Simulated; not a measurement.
# MoS2: maximally localised Wannier functions, part 2 of 4

Where do the localised orbitals of MoS2 sit, how far are they spread, and how do the settings change that? The runs, in order: PBE, anion s p, 6×6×6; PBE, anion s p, 4×4×4; PBE, anion s p, 8×8×8; PBE, anion p, 6×6×6; PBE, metal d and anion p, 6×6×6; PBE, metal d and anion p, disentangled, 6×6×6; PBE, metal d, 6×6×6; r2SCAN, anion s p, 6×6×6; r2SCAN, metal d, 6×6×6; HSE06, anion s p, 6×6×6 (level, trial orbitals, Wannier mesh).

Plane waves, PAW; no spin polarisation. The steps go on from the part before.

## Step 5: PBE, anion p, 6×6×6

File input.yaml:

```yaml
crystal:
  lattice:
    - [1.5875903418, 0.9165957112, 6.1939280997]
    - [-1.5875903418, 0.9165957112, 6.1939280997]
    - [0.0, -1.8331914224, 6.1939280997]
  atoms:
    - { symbol: Mo, position: [9.65174e-05, 9.65174e-05, 9.65174e-05] }
    - { symbol: S, position: [0.249790678, 0.249790678, 0.249790678] }
    - { symbol: S, position: [0.4171128046, 0.4171128046, 0.4171128046] }
kpoints:
  mp_grid: { grid: [8, 8, 8] }
  band_path:
    path:
      - [[0.0, 0.0, 0.0], [-0.5, -0.5, -0.5], [-0.5, -0.1812659676847, -0.8187340323153]]
      - [[-0.1812659676847, 0.1812659676847, -0.5], [3.902477779119e-16, -3.382617961661e-17, -0.5], [0.0, 0.0, 0.0], [4.802124408498e-16, 0.3406329838423, -0.3406329838423]]
      - [[-0.3406329838423, -3.568342832174e-17, -0.6593670161577], [-0.5, -3.284404867582e-17, -0.5], [0.0, 0.0, 0.0]]
    npoints: 10
hamiltonian:
  xc: pbe
scf:
  occupations: { method: fixed }
  n_extra_bands: 6
output:
  forces: false
  stress: false
  eigenvalues: true
  wannier:
    kmesh: [6, 6, 6]
    projections: [{ species: S, l: p, shell: 3 }]
    minimise: true
    write_hr: true
    conv_tol: 1.0e-08
    max_iter: 3000
```

Started as:

```bash
$ dft run input.yaml --threads 4 --pin off --max-ram 3686MiB --backend cpu --events-out ev --progress --plain --runs-dir out
```

The log of the run:

```text
Warning: RAYON_NUM_THREADS=4 ignored (pool sized by the plan → 4); use --threads N
basis.fft_grid_basis auto: the FFT boxes are laid along the combinations [[1, 0, -1], [0, 1, -1], [0, 0, 1]] of the cell's own vectors, 3.175, 3.175 and 6.460 Å long. The dense box has 24×24×45 points. Along the cell's own vectors, as sized, it would have 45×45×45, 3.52 times as many. Of the 6 symmetry operations that the crystal satisfies within crystal.symmetry.tolerance (time reversal apart; of a slab, those that keep its plane) the dense box along the cell's own vectors carries 6, and the one as laid loses 4 of those. basis.fft_grid_basis: typed keeps the cell's own vectors: state it where this run's energies or levels are differenced outside the engine with another run's, or held beside a run that keeps those vectors.
scf.n_extra_bands = 6 over 13 filled bands (N_el = 26.0): the run solves 19 bands
Engine: dft, x86_64-unknown-linux-gnu
Pseudopotentials: kind: paw
Pseudopotential: Mo, paw, valence charge 14, recommended cutoff 420 eV (normal), Mo.paw
Pseudopotential: S, paw, valence charge 6, recommended cutoff 420 eV (normal), S.paw
Functional definition: PBE
  parameter kappa = 0.804
  parameter beta = 0.06672455060314922
  exchange = pbe_x(kappa = kappa, mu = beta*pi^2/3)
  correlation = pbe_c(beta = beta)
Crystal: 3 atoms, lattice volume = 54.080 Å³
Basis set: ecut = 420 eV, 1035 PW (Γ), FFT grids on a1−a3, a2−a3, a3
Bands: 19, of which v1, the nominal top of the filled ones, is band 13 counted from 1 (12 counted from 0)
Symmetry: 6 space group operations
Space group: R3m (ITA 160), of the structure as read, at distance tolerance 3.8e-5 Å
k-points: 65 of 512 (time reversal used)
Non-local potential: Mo, projectors of the file, l = 0: 3, l = 1: 2, l = 2: 2, l = 3: 1
Non-local potential: S, projectors of the file, l = 0: 2, l = 1: 2, l = 2: 2
PAW form: soft (Blöchl's): semilocal exchange-correlation on the pseudo side does not see the compensation charge
PAW one-centre angular grid: Mo, 590 points (default); XC on 64 Gauss nodes
PAW one-centre angular grid: S, 110 points (default); XC on 64 Gauss nodes
Initial density: superposition of atomic densities (neutral atoms: chi_scale 0, normalization atom), corrected by the library's trained network
Initial wavefunctions: pseudopotential atomic-orbital guess
Functional: x = pbe(κ = 0.804, μ = 0.2195149727645171), c = pbe(β = 0.06672455060314922)
SCF iter   1: F=—  HF=-6762.770004 eV  |F-HF|=—  |Δ(HF+E_count)|=         —  Δρ=5.40e-3  dr2=3.74e-3  ethr=1.77e-3  ⟨swp⟩=4.9  Hψ=5610  notcnv=0  defer=252
preconditioner: auto → none  [insulator: Δε(μ)=1.046 eV  Ē_g=9.790 eV  n_scr=16 (ndim 8)  ℏωp=21.4 eV  f_vac=0.018  ε∞_Penn≈5.8]
SCF iter   2: F=—  HF=-6762.774592 eV  |F-HF|=—  |Δ(HF+E_count)|=   4.59e-3  Δρ=2.87e-3  dr2=1.60e-3  ethr=1.44e-5  ⟨swp⟩=2.1  Hψ=2434  notcnv=0  defer=260
SCF iter   3: F=—  HF=-6762.777345 eV  |F-HF|=—  |Δ(HF+E_count)|=   2.75e-3  Δρ=2.28e-3  dr2=7.75e-3  ethr=6.15e-6  ⟨swp⟩=2.8  Hψ=2143  notcnv=0  defer=260  recentre
SCF iter   4: F=—  HF=-6762.776571 eV  |F-HF|=—  |Δ(HF+E_count)|=   7.75e-4  Δρ=3.66e-4  dr2=1.07e-4  ethr=6.15e-6  ⟨swp⟩=2.0  Hψ=1699  notcnv=0  defer=260
SCF iter   5: F=—  HF=-6762.776570 eV  |F-HF|=—  |Δ(HF+E_count)|=   5.51e-7  Δρ=1.24e-4  dr2=2.10e-5  ethr=4.11e-7  ⟨swp⟩=2.1  Hψ=1566  notcnv=0  defer=145
SCF iter   6: F=—  HF=-6762.776568 eV  |F-HF|=—  |Δ(HF+E_count)|=   2.55e-6  Δρ=5.45e-5  dr2=1.04e-6  ethr=8.08e-8  ⟨swp⟩=2.1  Hψ=1380  notcnv=0  defer=126
SCF iter   7: F=-6762.776569 eV  HF=-6762.776568 eV  |F-HF|=1.24e-7  |Δ(HF+E_count)|=   9.28e-7  Δρ=1.49e-5  dr2=7.27e-8  ethr=3.85e-10  ⟨swp⟩=7.6  Hψ=6006  notcnv=0
SCF 1 converged in 7 iterations: F = -6762.776569 eV  dr2 = 7.27e-8
NSCF: frozen V_eff on 73 k-points
NSCF: frozen V_eff on 34 k-points
the Wannier pass solved 34 of the 216 points of its mesh, and has the states at the others by symmetry: states obtained by the crystal's operations at points that were solved too leave a residual of 2.74e-13 eV (read by the count's bands and the next), within 5.56e-6 eV
NSCF: frozen V_eff on 34 k-points
the Wannier pass solved 34 of the 216 points of its mesh, and has the states at the others by symmetry: states obtained by the crystal's operations at points that were solved too leave a residual of 3.26e-13 eV (read by the count's bands and the next), within 5.56e-6 eV
SCF converged after 7 iterations
Free energy (F): -6762.776569 eV
Harris-Foulkes:  -6762.776568 eV  (|F-HF|=1.24e-7)
Internal energy: -6762.776569 eV  (E = F + TS)
E sigma→0 (E₀):  -6762.776569 eV
Fermi energy:    10.781138 eV
--- Per-component energies (eV) ---
  E_band       = -160.224731
  E_kinetic    = 656.277129
  E_local      = -1998.911052  (includes V_loc(G=0)·N_el)
  E_nonlocal   = 199.211736
  E_hartree    = 770.874800
  E_xc         = -378.629724
  E_vxc        = -405.177323  (∫ρ·V_xc dr)
  E_paw        = -4401.551726  (= ΣΔE_a)
  E_vpaw       = -153.367622  (= ΣTr[D̂ρ^β])
  E_aug_tail   = 0.000042  (compensation charges beyond the density's cutoff)
  E_ewald      = -1610.047774
  E_smearing   = -0.000000  (= −TS)
  E_closure    = -0.000000  (closes the sum)
  Σ components = -6762.776569   (vs F -6762.776569, Δ=0.00e0)
--- Band table (eV; the first three rows and the last of 65) ---
  k-point 0: bands = ["-50.7694", "-24.9160", "-24.7006", "-24.7006", "-4.1975", "-2.5461", "3.9236", "7.4317", "7.4317", "8.5323", "8.5323", "9.5338", "9.6534", "12.8063", "12.8063", "13.1830", "13.1830", "16.2385", "18.8395"]
  k-point 1: bands = ["-50.7637", "-24.9047", "-24.7581", "-24.7136", "-3.9631", "-2.4718", "4.1924", "6.9581", "7.6736", "7.8060", "8.1850", "9.5445", "9.7846", "12.5277", "12.7568", "12.9432", "13.1783", "17.2298", "19.2749"]
  k-point 2: bands = ["-50.7500", "-24.8947", "-24.8773", "-24.7450", "-3.3413", "-2.2754", "4.6818", "6.1577", "6.7022", "7.5318", "8.2855", "9.1453", "9.2997", "12.0178", "12.5381", "13.3463", "13.7827", "18.0898", "18.9827"]
  k-point 64: bands = ["-50.7694", "-24.9161", "-24.7006", "-24.7006", "-3.9584", "-2.9452", "4.8823", "7.3521", "7.4176", "7.4176", "8.5596", "8.5596", "10.7811", "12.8953", "12.8953", "13.0584", "13.0584", "16.3563", "19.2973"]
Wannier search: line search 1 of at most 3000: gauge-dependent spread (as the search counts it) 0.3872105 Å², largest recent change 7.7e-2 Å² and fall left 5.1e-5 Å² against conv_tol 1.0e-8 Å², 0 stops escaped
WARN: <dir> 90 periodic images of 90 elements of H(R) lie 4.88e-4 to 1.95e-3 Å beyond their element's nearest image, near the 9.77e-4 Å window within which an element is shared among its images; whether they share it moves the interpolated H(k) by 1.3e-2 eV (Frobenius norm, root mean square over the Brillouin zone); at the model's own mesh points H(k) does not change
```

Wall time 1.6 s (4 threads of AMD EPYC 9R45 (Zen 5), shared host); peak memory 0.44 GiB.

wannier.win names the bands that the functions span: combinations of 7-17 (counted from 1; 13 are filled). Combinations are drawn from entangled bands, so such a model needn't follow any one band.

The head of wannier.spreads.toml:

```toml
omega_i_ang2 = 13.156512181617913
omega_d_ang2 = 0.03129046826912575
omega_od_ang2 = 0.3556337243264839
omega_total_ang2 = 13.543436374213522
least_projectability = 0.6652141624321436
b_vectors_match_mmn = true
n_iter = 95
converged = true
rejected_fitted_steps = 1
```

The functions (centres in Å, on-site energies from the top of the filled bands):

```
n       x       y      z  spread (Å²)  on-site (eV)  nearest atoms  distance (Å)
1   0.000   0.000  4.745        2.429        -3.811             S2          0.10
2  -0.011   0.018  4.869        2.175        -3.649             S2          0.23
3   0.011  -0.019  4.869        2.175        -3.649             S2          0.23
4   0.000   0.000  7.659        2.425        -3.807             S3          0.09
5   0.022   0.014  7.522        2.171        -3.650             S3          0.23
6  -0.021  -0.013  7.522        2.169        -3.654             S3          0.23
```

The largest hoppings ⟨m, 0|H|n, R⟩, one of each Hermitian pair (signs follow the phases of the functions):

```
m  n       R  distance (Å)  t (eV)
1  4   0 0 0          2.91   1.080
6  6  0 1 -1          3.18   0.831
3  3  1 0 -1          3.18   0.777
2  2  1 -1 0          3.18   0.775
5  5  1 -1 0          3.18   0.639
5  5  1 0 -1          3.18   0.612
3  2  0 1 -1          3.22  -0.520
6  5  1 0 -1          3.22   0.465
6  5  1 -1 0          3.22  -0.450
2  2  0 1 -1          3.18   0.428
3  3  0 1 -1          3.18   0.423
2  3  1 -1 0          3.20   0.301
3  2  1 0 -1          3.20   0.296
2  3  0 1 -1          3.13  -0.287
```

Interpolated bands at the corners of the path, eV from the top of the filled bands:

```
point     e1     e2     e3     e4     e5     e6
    Γ  -6.82  -1.25  -0.54  -0.54   0.16   0.16
    T  -5.69  -3.43  -0.38  -0.38   0.01   0.01
  H_2  -6.05  -5.39  -4.77  -4.25  -3.69  -2.69
  H_0  -6.04  -5.40  -4.77  -4.25  -3.69  -2.69
    L  -6.58  -5.44  -4.68  -3.14  -2.27  -1.61
    Γ  -6.82  -1.25  -0.54  -0.54   0.16   0.16
  S_0  -6.04  -5.36  -4.82  -4.26  -3.63  -2.72
  S_2  -6.04  -5.36  -4.82  -4.26  -3.62  -2.72
    F  -6.45  -5.61  -4.12  -2.90  -2.83  -1.79
    Γ  -6.82  -1.25  -0.54  -0.54   0.16   0.16
```

Along the path each interpolated band stays within 0.43, 0.51, 0.63, 0.80, 1.29, 1.29 eV of the nearest computed level, from the lowest band up.

Misses of an eV or more mean that the model does not follow those bands.

## Step 6: PBE, metal d and anion p, 6×6×6

Changes to input.yaml since step 5:

```diff
@@ -28,3 +28,3 @@
     kmesh: [6, 6, 6]
-    projections: [{ species: S, l: p, shell: 3 }]
+    projections: [{ species: Mo, l: d, shell: 4 }, { species: S, l: p, shell: 3 }]
     minimise: true
```

Started as:

```bash
$ dft run input.yaml --threads 4 --pin off --max-ram 3686MiB --backend cpu --events-out ev --progress --plain --runs-dir out
```

The log of the run:

```text
Warning: RAYON_NUM_THREADS=4 ignored (pool sized by the plan → 4); use --threads N
basis.fft_grid_basis auto: the FFT boxes are laid along the combinations [[1, 0, -1], [0, 1, -1], [0, 0, 1]] of the cell's own vectors, 3.175, 3.175 and 6.460 Å long. The dense box has 24×24×45 points. Along the cell's own vectors, as sized, it would have 45×45×45, 3.52 times as many. Of the 6 symmetry operations that the crystal satisfies within crystal.symmetry.tolerance (time reversal apart; of a slab, those that keep its plane) the dense box along the cell's own vectors carries 6, and the one as laid loses 4 of those. basis.fft_grid_basis: typed keeps the cell's own vectors: state it where this run's energies or levels are differenced outside the engine with another run's, or held beside a run that keeps those vectors.
scf.n_extra_bands = 6 over 13 filled bands (N_el = 26.0): the run solves 19 bands
[... 9 set-up lines as earlier in the session ...]
Crystal: 3 atoms, lattice volume = 54.080 Å³
Basis set: ecut = 420 eV, 1035 PW (Γ), FFT grids on a1−a3, a2−a3, a3
Bands: 19, of which v1, the nominal top of the filled ones, is band 13 counted from 1 (12 counted from 0)
[... 2 set-up lines as earlier in the session ...]
k-points: 65 of 512 (time reversal used)
[... 8 set-up lines as earlier in the session ...]
SCF iter   1: F=—  HF=-6762.770004 eV  |F-HF|=—  |Δ(HF+E_count)|=         —  Δρ=5.40e-3  dr2=3.74e-3  ethr=1.77e-3  ⟨swp⟩=4.9  Hψ=5610  notcnv=0  defer=252
preconditioner: auto → none  [insulator: Δε(μ)=1.046 eV  Ē_g=9.790 eV  n_scr=16 (ndim 8)  ℏωp=21.4 eV  f_vac=0.018  ε∞_Penn≈5.8]
SCF iter   2: F=—  HF=-6762.774592 eV  |F-HF|=—  |Δ(HF+E_count)|=   4.59e-3  Δρ=2.87e-3  dr2=1.60e-3  ethr=1.44e-5  ⟨swp⟩=2.1  Hψ=2434  notcnv=0  defer=260
SCF iter   3: F=—  HF=-6762.777345 eV  |F-HF|=—  |Δ(HF+E_count)|=   2.75e-3  Δρ=2.28e-3  dr2=7.75e-3  ethr=6.15e-6  ⟨swp⟩=2.8  Hψ=2143  notcnv=0  defer=260  recentre
SCF iter   4: F=—  HF=-6762.776571 eV  |F-HF|=—  |Δ(HF+E_count)|=   7.75e-4  Δρ=3.66e-4  dr2=1.07e-4  ethr=6.15e-6  ⟨swp⟩=2.0  Hψ=1699  notcnv=0  defer=260
SCF iter   5: F=—  HF=-6762.776570 eV  |F-HF|=—  |Δ(HF+E_count)|=   5.51e-7  Δρ=1.24e-4  dr2=2.10e-5  ethr=4.11e-7  ⟨swp⟩=2.1  Hψ=1566  notcnv=0  defer=145
SCF iter   6: F=—  HF=-6762.776568 eV  |F-HF|=—  |Δ(HF+E_count)|=   2.55e-6  Δρ=5.45e-5  dr2=1.04e-6  ethr=8.08e-8  ⟨swp⟩=2.1  Hψ=1380  notcnv=0  defer=126
SCF iter   7: F=-6762.776569 eV  HF=-6762.776568 eV  |F-HF|=1.24e-7  |Δ(HF+E_count)|=   9.28e-7  Δρ=1.49e-5  dr2=7.27e-8  ethr=3.85e-10  ⟨swp⟩=7.6  Hψ=6006  notcnv=0
SCF 1 converged in 7 iterations: F = -6762.776569 eV  dr2 = 7.27e-8
NSCF: frozen V_eff on 73 k-points
NSCF: frozen V_eff on 34 k-points
the Wannier pass solved 34 of the 216 points of its mesh, and has the states at the others by symmetry: states obtained by the crystal's operations at points that were solved too leave a residual of 2.74e-13 eV (read by the count's bands and the next), within 5.56e-6 eV
NSCF: frozen V_eff on 34 k-points
the Wannier pass solved 34 of the 216 points of its mesh, and has the states at the others by symmetry: states obtained by the crystal's operations at points that were solved too leave a residual of 2.79e-13 eV (read by the count's bands and the next), within 5.56e-6 eV
SCF converged after 7 iterations
Free energy (F): -6762.776569 eV
Harris-Foulkes:  -6762.776568 eV  (|F-HF|=1.24e-7)
Internal energy: -6762.776569 eV  (E = F + TS)
E sigma→0 (E₀):  -6762.776569 eV
Fermi energy:    10.781138 eV
--- Per-component energies (eV) ---
  E_band       = -160.224731
  E_kinetic    = 656.277129
  E_local      = -1998.911052  (includes V_loc(G=0)·N_el)
  E_nonlocal   = 199.211736
  E_hartree    = 770.874800
  E_xc         = -378.629724
  E_vxc        = -405.177323  (∫ρ·V_xc dr)
  E_paw        = -4401.551726  (= ΣΔE_a)
  E_vpaw       = -153.367622  (= ΣTr[D̂ρ^β])
  E_aug_tail   = 0.000042  (compensation charges beyond the density's cutoff)
  E_ewald      = -1610.047774
  E_smearing   = -0.000000  (= −TS)
  E_closure    = -0.000000  (closes the sum)
  Σ components = -6762.776569   (vs F -6762.776569, Δ=0.00e0)
--- Band table (eV; the first three rows and the last of 65) ---
  k-point 0: bands = ["-50.7694", "-24.9160", "-24.7006", "-24.7006", "-4.1975", "-2.5461", "3.9236", "7.4317", "7.4317", "8.5323", "8.5323", "9.5338", "9.6534", "12.8063", "12.8063", "13.1830", "13.1830", "16.2385", "18.8395"]
  k-point 1: bands = ["-50.7637", "-24.9047", "-24.7581", "-24.7136", "-3.9631", "-2.4718", "4.1924", "6.9581", "7.6736", "7.8060", "8.1850", "9.5445", "9.7846", "12.5277", "12.7568", "12.9432", "13.1783", "17.2298", "19.2749"]
  k-point 2: bands = ["-50.7500", "-24.8947", "-24.8773", "-24.7450", "-3.3413", "-2.2754", "4.6818", "6.1577", "6.7022", "7.5318", "8.2855", "9.1453", "9.2997", "12.0178", "12.5381", "13.3463", "13.7827", "18.0898", "18.9827"]
  k-point 64: bands = ["-50.7694", "-24.9161", "-24.7006", "-24.7006", "-3.9584", "-2.9452", "4.8823", "7.3521", "7.4176", "7.4176", "8.5596", "8.5596", "10.7811", "12.8953", "12.8953", "13.0584", "13.0584", "16.3563", "19.2973"]
Wannier search: line search 1 of at most 3000: gauge-dependent spread (as the search counts it) 1.1470011 Å², largest recent change 3.2e-1 Å² and fall left 1.7e-4 Å² against conv_tol 1.0e-8 Å², 0 stops escaped
WARN: <dir> 214 periodic images of 214 elements of H(R) lie 4.88e-4 to 1.95e-3 Å beyond their element's nearest image, near the 9.77e-4 Å window within which an element is shared among its images; whether they share it moves the interpolated H(k) by 4.8e-3 eV (Frobenius norm, root mean square over the Brillouin zone); at the model's own mesh points H(k) does not change
```

It took 1.8 s on 4 threads of AMD EPYC 9R45 (Zen 5), shared host; peak memory 0.48 GiB.

wannier.win, as written (k points left out):

```
! dft wannier90 interface
! projections by site (counted from 0) and shell: 0 4D, 1 3P, 2 3P
! states of the run's bands (counted from 1): 7-17
! their least projectability: 0.4915
num_bands = 11
num_wann  = 11
num_iter  = 2000
conv_tol = 1e-8
conv_window = 5
guiding_centres = true
write_hr = true

begin unit_cell_cart
Ang
  1.5875903417990644  0.9165957112005401  6.1939280997
  -1.5875903417990644  0.9165957112005401  6.1939280997
  0.0  -1.8331914224010801  6.1939280997
end unit_cell_cart

begin atoms_frac
Mo  9.65174e-5  9.65174e-5  9.65174e-5
S  0.249790678  0.249790678  0.249790678
S  0.4171128046  0.4171128046  0.4171128046
end atoms_frac

mp_grid = 6 6 6
```

wannier.win names the bands that the functions span: 7-17 (counted from 1; 13 are filled).

The head of wannier.spreads.toml:

```toml
omega_i_ang2 = 17.11629789399688
omega_d_ang2 = 0.02637626470167307
omega_od_ang2 = 1.1114578773935864
omega_total_ang2 = 18.254132036092138
least_projectability = 0.4915276292072944
b_vectors_match_mmn = true
n_iter = 48
converged = true
rejected_fitted_steps = 2
```

The functions (centres in Å, on-site energies from the top of the filled bands):

```
 n       x       y       z  spread (Å²)  on-site (eV)  nearest atoms  distance (Å)
 1   0.088   0.051   0.003        1.551        -0.677            Mo1          0.10
 2  -0.005  -0.034  -0.003        1.831         0.420            Mo1          0.03
 3   0.005   0.035  -0.003        1.830         0.420            Mo1          0.04
 4   0.000  -0.102   0.003        1.551        -0.677            Mo1          0.10
 5  -0.088   0.051   0.003        1.551        -0.677            Mo1          0.10
 6   0.000   0.001   4.550        1.749        -2.581             S2          0.09
 7   0.002   0.011   4.684        1.605        -2.361             S2          0.04
 8  -0.002  -0.013   4.684        1.605        -2.357             S2          0.04
 9   0.024   0.014   7.824        1.752        -2.607             S3          0.08
10  -0.024   0.013   7.709        1.614        -2.362             S3          0.05
11   0.000  -0.028   7.709        1.614        -2.361             S3          0.05
```

The largest hoppings ⟨m, 0|H|n, R⟩, one of each Hermitian pair (signs follow the phases of the functions):

```
 m  n      R  distance (Å)  t (eV)
 8  3  0 0 1          2.34  -1.534
11  3  0 0 1          2.33   1.361
11  2  1 0 0          2.37   1.253
 7  2  1 0 0          2.35  -1.149
 9  3  0 0 1          2.44   1.086
10  2  0 1 0          2.35   1.051
 6  9  0 0 0          3.27   1.006
 8  2  0 1 0          2.37   1.000
```

Interpolated bands at the corners of the path, eV from the top of the filled bands (the lowest 3 left out):

```
point     e4     e5     e6     e7    e8    e9   e10   e11
    Γ  -2.25  -2.25  -1.25  -1.13  2.03  2.03  2.40  2.40
    T  -3.36  -2.22  -2.22   0.00  2.11  2.11  2.28  2.28
  H_2  -4.32  -3.70  -2.78  -0.74  1.00  2.29  2.95  4.16
  H_0  -4.32  -3.70  -2.78  -0.74  1.00  2.29  2.95  4.16
    L  -3.94  -2.32  -1.61  -1.43  1.58  2.00  3.44  3.44
    Γ  -2.25  -2.25  -1.25  -1.13  2.03  2.03  2.40  2.40
  S_0  -4.32  -3.63  -2.83  -0.72  0.98  2.30  2.94  4.18
  S_2  -4.32  -3.63  -2.83  -0.72  0.98  2.30  2.94  4.18
    F  -3.87  -2.86  -1.79  -1.27  1.54  2.12  2.99  3.84
    Γ  -2.25  -2.25  -1.25  -1.13  2.03  2.03  2.40  2.40
```

Along the path each interpolated band stays within 0.01, 0.01, 0.01, 0.01, 0.02, 0.02, 0.01, 0.03, 0.03, 0.04, 0.03 eV of the nearest computed level, from the lowest band up.

(Part 2 of 4 ends here.)
